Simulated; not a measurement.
# CH2ClNOSi: one molecule under many settings

Aim: run CH2ClNOSi under a spread of inputs, and see what each costs and gives.

Program: an electronic-structure code, Gaussian basis. Level of theory: the settings change from run to run. These are calculated values, not measurements.

**1. The relaxed structure**

The geometry comes from an earlier relaxation with PBE0-D4 in a triple-zeta def2 set; it is a stationary point, not always the lowest conformer.

7 atoms, charge 0, spin multiplicity 1.

Atoms are counted from 1 here; the program's logs count them from 0.

Bond lengths: O1–C2 1.161 Å, C2–N3 1.197 Å, N3–Si4 1.699 Å, Si4–Cl5 2.046 Å, Si4–H6 1.475 Å, Si4–H7 1.475 Å. Angles: O1–C2–N3 177.6°, C2–N3–Si4 156.8°, N3–Si4–Cl5 110.4°, N3–Si4–H6 108.7°, N3–Si4–H7 108.7°, Cl5–Si4–H6 108.4°, Cl5–Si4–H7 108.3°, H6–Si4–H7 112.3°.

**2. CCSD/def2-SVPD**

Options: correlated electrons set to all.

in.yaml

```yaml
crystal:
  periodic: [false, false, false]
  atoms:
    - {symbol: O, position_ang: [0.214688, -0.874143, -2.858179]}
    - {symbol: C, position_ang: [-0.022786, -0.631853, -1.747643]}
    - {symbol: N, position_ang: [-0.309384, -0.408624, -0.607363]}
    - {symbol: Si, position_ang: [-0.123930, 0.241148, 0.951689]}
    - {symbol: Cl, position_ang: [1.598743, 1.338694, 1.065283]}
    - {symbol: H, position_ang: [-1.263748, 1.134981, 1.230811]}
    - {symbol: H, position_ang: [-0.032383, -0.868204, 1.919703]}
basis:
  gaussian: {orbitals: def2-SVPD}
hamiltonian: {xc: {name: HF}}
correlation: {method: ccsd, electrons: all}
```

Command:

```
dft run in.yaml --threads 2 --pin off --events-out ev --progress --plain --max-ram 32768MiB --backend cpu
```

The program printed:

```text
Functional definition: HF
  name "HF"
  cite "Fock, Z. Phys. 61, 126 (1930) doi:10.1007/BF01340294"
  parent pbe
  exchange = exact_x
  correlation = 0
1254 factors; integrals over basis functions are off by at most 1.0e-3 eV
mean field evaluation 1: about -24936.7844 eV, gradient 3.6e1 eV
mean field evaluation 2: about -24937.1377 eV, gradient 3.7e1 eV
mean field evaluation 4: about -24940.0102 eV, gradient 3.9e0 eV
mean field evaluation 8: about -24940.0666 eV, gradient 4.7e-1 eV
mean field evaluation 16: about -24936.7846 eV, gradient 3.6e1 eV
mean field -24940.06718776 eV, -916.5305641654 hartree, gradient 2.8e-6 eV, S^2 0.000000; 0 other end points of the search recorded, 0 dependent functions left out
reference -24940.06718776 eV, -916.5305641654 hartree; 27, 27 occupied and 103, 103 virtual orbitals, 1254 factors
second order -20.38336901 eV of doubles, -0.00000000 eV of singles
cycle   1  -20.29088519 eV  change    9.2e-2 eV  update   1.3e-1
cycle   2  -20.86967750 eV  change   -5.8e-1 eV  update   4.0e-2
cycle   3  -21.01873402 eV  change   -1.5e-1 eV  update   1.9e-2
cycle   4  -21.00990721 eV  change    8.8e-3 eV  update   3.9e-3
cycle   5  -21.00700312 eV  change    2.9e-3 eV  update   1.6e-3
cycle   6  -21.00764989 eV  change   -6.5e-4 eV  update   4.3e-4
cycle   7  -21.00758416 eV  change    6.6e-5 eV  update   1.3e-4
cycle   8  -21.00750835 eV  change    7.6e-5 eV  update   3.7e-5
cycle   9  -21.00751849 eV  change   -1.0e-5 eV  update   1.4e-5
Total energy: -24961.07470624 eV, -917.3025762303 hartree
```

It took 35 s on 2 threads, shared host; peak memory 1.3 GiB.

T1 0.011.

**3. B97/ANO-RCC-VTZP**

This run has atoms shaken by 0.08 Å, a grid of angular degree 11, relativity set to scalar.

in.yaml

```yaml
crystal:
  periodic: [false, false, false]
  atoms:
    - {symbol: O, position_ang: [0.312219, -0.964012, -2.991655]}
    - {symbol: C, position_ang: [-0.052532, -0.670385, -1.820955]}
    - {symbol: N, position_ang: [-0.240682, -0.302324, -0.510196]}
    - {symbol: Si, position_ang: [-0.337924, 0.360021, 0.779920]}
    - {symbol: Cl, position_ang: [1.581590, 1.418381, 1.102724]}
    - {symbol: H, position_ang: [-1.285224, 1.054924, 1.305255]}
    - {symbol: H, position_ang: [0.025465, -0.827028, 1.932943]}
basis:
  gaussian: {orbitals: ANO-RCC-VTZP, final_grid: {core_spheres: 5, valence_spheres: 4, degree: 11}}
hamiltonian: {xc: {name: B97}, pseudopotentials: {relativity: scalar}}
output: {forces: true}
```

The command is unchanged.

The program printed:

```text
Functional definition: B97
  name "B97"
  cite "Becke, J. Chem. Phys. 107, 8554 (1997) doi:10.1063/1.475007"
  parameter cx = 0.1943
  parameter cx0 = 0.8094
  parameter cx1 = 0.5073
  parameter cx2 = 0.7481
  parameter css0 = 0.1737
  parameter css1 = 2.3487
  parameter css2 = -2.4868
  parameter cos0 = 0.9454
  parameter cos1 = 0.7471
  parameter cos2 = -4.5961
  exchange = spin_sum(e_x_unif_s*poly(b97_u_x, cx0, cx1, cx2)) + cx*exact_x
  correlation = spin_sum(e_c_pw_same_spin*poly(b97_u_same, css0, css1, css2))
      + integral(e_c_pw_opposite_spin*poly(b97_u_opposite, cos0, cos1, cos2))
1459 factors; their error is unknown
mean field evaluation 1: about -25053.3491 eV, gradient 6.7e1 eV
mean field evaluation 2: about -25014.3695 eV, gradient 1.5e2 eV
mean field evaluation 4: about -25060.4389 eV, gradient 2.5e1 eV
mean field evaluation 8: about -25061.5761 eV, gradient 6.9e-2 eV
mean field evaluation 16: about -25061.6562 eV, gradient 2.2e-3 eV
mean field -25061.65621468 eV, -920.9988784887 hartree, gradient 5.0e-5 eV, S^2 0.000000; 0 other end points of the search recorded, 0 dependent functions left out
the calculation of the forces begins
reference -25061.65625548 eV, -920.9988799881 hartree; 27, 27 occupied and 159, 159 virtual orbitals, 1459 factors
Total energy: -25061.65625548 eV, -920.9988799881 hartree
Relativity: scalar
Atom 0 at     0.312219    -0.964012    -2.991655 Å, force    -2.697677     1.709716     7.760119 eV/Å
Atom 1 at    -0.052532    -0.670385    -1.820955 Å, force     1.597090     1.132179     1.511720 eV/Å
Atom 2 at    -0.240682    -0.302324    -0.510196 Å, force     1.175297    -8.204932   -21.178926 eV/Å
Atom 3 at    -0.337924     0.360021     0.779920 Å, force     6.268777     0.869999    12.443817 eV/Å
Atom 4 at     1.581590     1.418381     1.102724 Å, force    -1.269345    -0.155664    -0.370154 eV/Å
Atom 5 at    -1.285224     1.054924     1.305255 Å, force    -4.207479     3.141884     1.343620 eV/Å
Atom 6 at     0.025465    -0.827028     1.932943 Å, force    -0.866664     1.506819    -1.510196 eV/Å
Dipole moment:    -0.586697    -0.156387    -0.346106 e Å
```

Run time: 13 s. Hardware: 2 threads, shared host; peak memory 0.63 GiB.

Largest force 22.743 eV/Å, dipole 3.36 D.

**4. BHLYP/def2-mTZVPP**

Options: atoms shaken by 0.15 Å, high accuracy.

in.yaml

```yaml
crystal:
  periodic: [false, false, false]
  atoms:
    - {symbol: O, position_ang: [0.206498, -0.829771, -2.726733]}
    - {symbol: C, position_ang: [0.047461, -0.728133, -1.620416]}
    - {symbol: N, position_ang: [-0.137941, -0.522614, -0.803117]}
    - {symbol: Si, position_ang: [-0.041201, 0.303851, 1.028470]}
    - {symbol: Cl, position_ang: [1.501109, 1.253592, 1.249162]}
    - {symbol: H, position_ang: [-1.212794, 1.003405, 1.479463]}
    - {symbol: H, position_ang: [-0.145207, -0.889983, 2.074397]}
basis:
  gaussian: {orbitals: def2-mTZVPP}
hamiltonian: {xc: {name: BHLYP}}
accuracy: high
output: {forces: true}
```

Same command.

The program printed:

```text
Functional definition: BHLYP
  name "BHLYP"
  cite "Becke, J. Chem. Phys. 98, 1372 (1993) doi:10.1063/1.464304"
  cite "Becke, Phys. Rev. A 38, 3098 (1988) doi:10.1103/PhysRevA.38.3098"
  cite "Lee, Yang & Parr, Phys. Rev. B 37, 785 (1988) doi:10.1103/PhysRevB.37.785"
  parameter a = 0.5
  exchange = (1 - a)*b88_x + a*exact_x
  correlation = lyp_c
2396 factors; integrals over basis functions are off by at most 5.1e-9 eV
mean field evaluation 1: about -24987.6947 eV, gradient 6.6e1 eV
mean field evaluation 2: about -24987.9238 eV, gradient 6.2e1 eV
mean field evaluation 4: about -24995.1757 eV, gradient 2.7e0 eV
mean field evaluation 8: about -24995.2239 eV, gradient 1.2e-1 eV
mean field evaluation 16: about -24995.2240 eV, gradient 2.4e-5 eV
mean field -24995.22397313 eV, -918.5575386413 hartree, gradient 6.1e-8 eV, S^2 0.000000; 0 other end points of the search recorded, 0 dependent functions left out
the calculation of the forces begins
reference -24995.22400110 eV, -918.5575396692 hartree; 27, 27 occupied and 104, 104 virtual orbitals, 2396 factors
Total energy: -24995.22400110 eV, -918.5575396692 hartree
Atom 0 at     0.206498    -0.829771    -2.726733 Å, force     1.877395    -2.028030    -9.067767 eV/Å
Atom 1 at     0.047461    -0.728133    -1.620416 Å, force    18.914081   -20.906780   -87.338441 eV/Å
Atom 2 at    -0.137941    -0.522614    -0.803117 Å, force   -20.562212    24.886047    99.843476 eV/Å
Atom 3 at    -0.041201     0.303851     1.028470 Å, force    -5.690425    -7.050452    -1.300116 eV/Å
Atom 4 at     1.501109     1.253592     1.249162 Å, force     5.461840     3.380499     0.332409 eV/Å
Atom 5 at    -1.212794     1.003405     1.479463 Å, force    -0.523729     0.682269    -0.848177 eV/Å
Atom 6 at    -0.145207    -0.889983     2.074397 Å, force     0.523050     1.036447    -1.621385 eV/Å
Dipole moment:    -0.024407     0.430169     1.151904 e Å
```

It took 15 s on 2 threads, shared host; peak memory 0.52 GiB.

Largest force 104.933 eV/Å, dipole 5.91 D.

**5. PBE-QIDH/aug-cc-pVDZ**

Set apart from the defaults: atoms shaken by 0.08 Å, density fitting with cc-pVTZ-jkfit.

in.yaml

```yaml
crystal:
  periodic: [false, false, false]
  atoms:
    - {symbol: O, position_ang: [0.203384, -1.017441, -2.843111]}
    - {symbol: C, position_ang: [-0.079736, -0.605951, -1.775523]}
    - {symbol: N, position_ang: [-0.373368, -0.375587, -0.650410]}
    - {symbol: Si, position_ang: [-0.176389, 0.331440, 0.941955]}
    - {symbol: Cl, position_ang: [1.608940, 1.303591, 1.130800]}
    - {symbol: H, position_ang: [-1.194355, 1.070715, 1.046025]}
    - {symbol: H, position_ang: [-0.104358, -0.832933, 2.038542]}
basis:
  gaussian: {orbitals: aug-cc-pVDZ, fitting: {mean_field: cc-pVTZ-jkfit}}
hamiltonian: {xc: {name: PBE-QIDH}}
```

Launched as before.

The program printed:

```text
Functional definition: PBE-QIDH
  name "PBE-QIDH"
  cite "Brémond, Sancho-García, Pérez-Jiménez & Adamo, J. Chem. Phys. 141, 031101 (2014) doi:10.1063/1.4890314"
  cite "Perdew, Burke & Ernzerhof, Phys. Rev. Lett. 77, 3865 (1996) doi:10.1103/PhysRevLett.77.3865"
  parameter a = 3^(-1/3)
  parameter c = 1/3
  exchange = (1 - a)*pbe_x + a*exact_x
  correlation = (1 - c)*pbe_c + c*(mp2_os + mp2_ss)
539 factors; integrals over basis functions are off by at most 2.9e-1 eV
mean field evaluation 1: about -24979.0353 eV, gradient 4.1e1 eV
mean field evaluation 2: about -24979.0356 eV, gradient 4.1e1 eV
mean field evaluation 4: about -24982.0946 eV, gradient 3.3e0 eV
mean field evaluation 8: about -24982.1230 eV, gradient 2.5e-2 eV
mean field evaluation 16: about -24982.1230 eV, gradient 1.2e-5 eV
mean field -24982.12300402 eV, -918.0760869065 hartree, gradient 4.3e-6 eV, S^2 0.000000; 0 other end points of the search recorded, 0 dependent functions left out
13 core orbitals not correlated: weight in the atoms' cores, before any rotation towards them, 1.000 or more for the frozen orbitals, at most 0.000 for the correlated occupied ones
reference -24982.12302682 eV, -918.0760877444 hartree; 14, 14 occupied and 114, 114 virtual orbitals, 539 factors
second order -22.54667649 eV of doubles, -0.00000000 eV of singles
Total energy: -24989.63858565 eV, -918.3522794372 hartree
```

It took 5.5 s on 2 threads, shared host.

**6. r2SCAN50/STO-3G**

This run has finite nuclei, D3(BJ) with three-body dispersion.

in.yaml

```yaml
crystal:
  periodic: [false, false, false]
  atoms:
    - {symbol: O, position_ang: [0.214688, -0.874143, -2.858179]}
    - {symbol: C, position_ang: [-0.022786, -0.631853, -1.747643]}
    - {symbol: N, position_ang: [-0.309384, -0.408624, -0.607363]}
    - {symbol: Si, position_ang: [-0.123930, 0.241148, 0.951689]}
    - {symbol: Cl, position_ang: [1.598743, 1.338694, 1.065283]}
    - {symbol: H, position_ang: [-1.263748, 1.134981, 1.230811]}
    - {symbol: H, position_ang: [-0.032383, -0.868204, 1.919703]}
basis:
  gaussian: {orbitals: STO-3G, nuclear_model: gaussian}
hamiltonian: {xc: {name: r2SCAN50}, dispersion: d3bjatm}
```

Launched as before.

The program printed:

```text
Functional definition: r2SCAN50
  name "r2SCAN50"
  cite "Bursch, Neugebauer, Ehlert & Grimme, J. Chem. Phys. 156, 134105 (2022) doi:10.1063/5.0086040"
  cite "Furness, Kaplan, Ning, Perdew & Sun, J. Phys. Chem. Lett. 11, 8208 (2020) doi:10.1021/acs.jpclett.0c02405"
  cite "Furness, Kaplan, Ning, Perdew & Sun, J. Phys. Chem. Lett. 11, 9248 (2020) doi:10.1021/acs.jpclett.0c03077"
  parent r2scan
  parameter a = 0.5
  parameter k0 = 0.174
  parameter k1 = 0.065
  parameter a1 = 4.9479
  exchange = (1 - a)*r2scan_x(k0 = k0, k1 = k1, a1 = a1) + a*exact_x
  correlation = r2scan_c
429 factors; integrals over basis functions are off by at most 3.1e-5 eV
mean field evaluation 1: about -24713.6721 eV, gradient 3.2e1 eV
mean field evaluation 2: about -24714.7338 eV, gradient 3.0e1 eV
mean field evaluation 4: about -24716.8240 eV, gradient 2.4e0 eV
mean field evaluation 8: about -24716.8521 eV, gradient 2.9e-2 eV
mean field -24716.85212409 eV, -908.3275618763 hartree, gradient 5.7e-6 eV, S^2 0.000000; 0 other end points of the search recorded, 0 dependent functions left out
reference -24716.85212675 eV, -908.3275619740 hartree; 27, 27 occupied and 8, 8 virtual orbitals, 429 factors
Total energy: -24716.91478153 eV, -908.3298644945 hartree
```

Wall time 1.9 s (2 threads, shared host).

(Continued in part 2 of 2.)
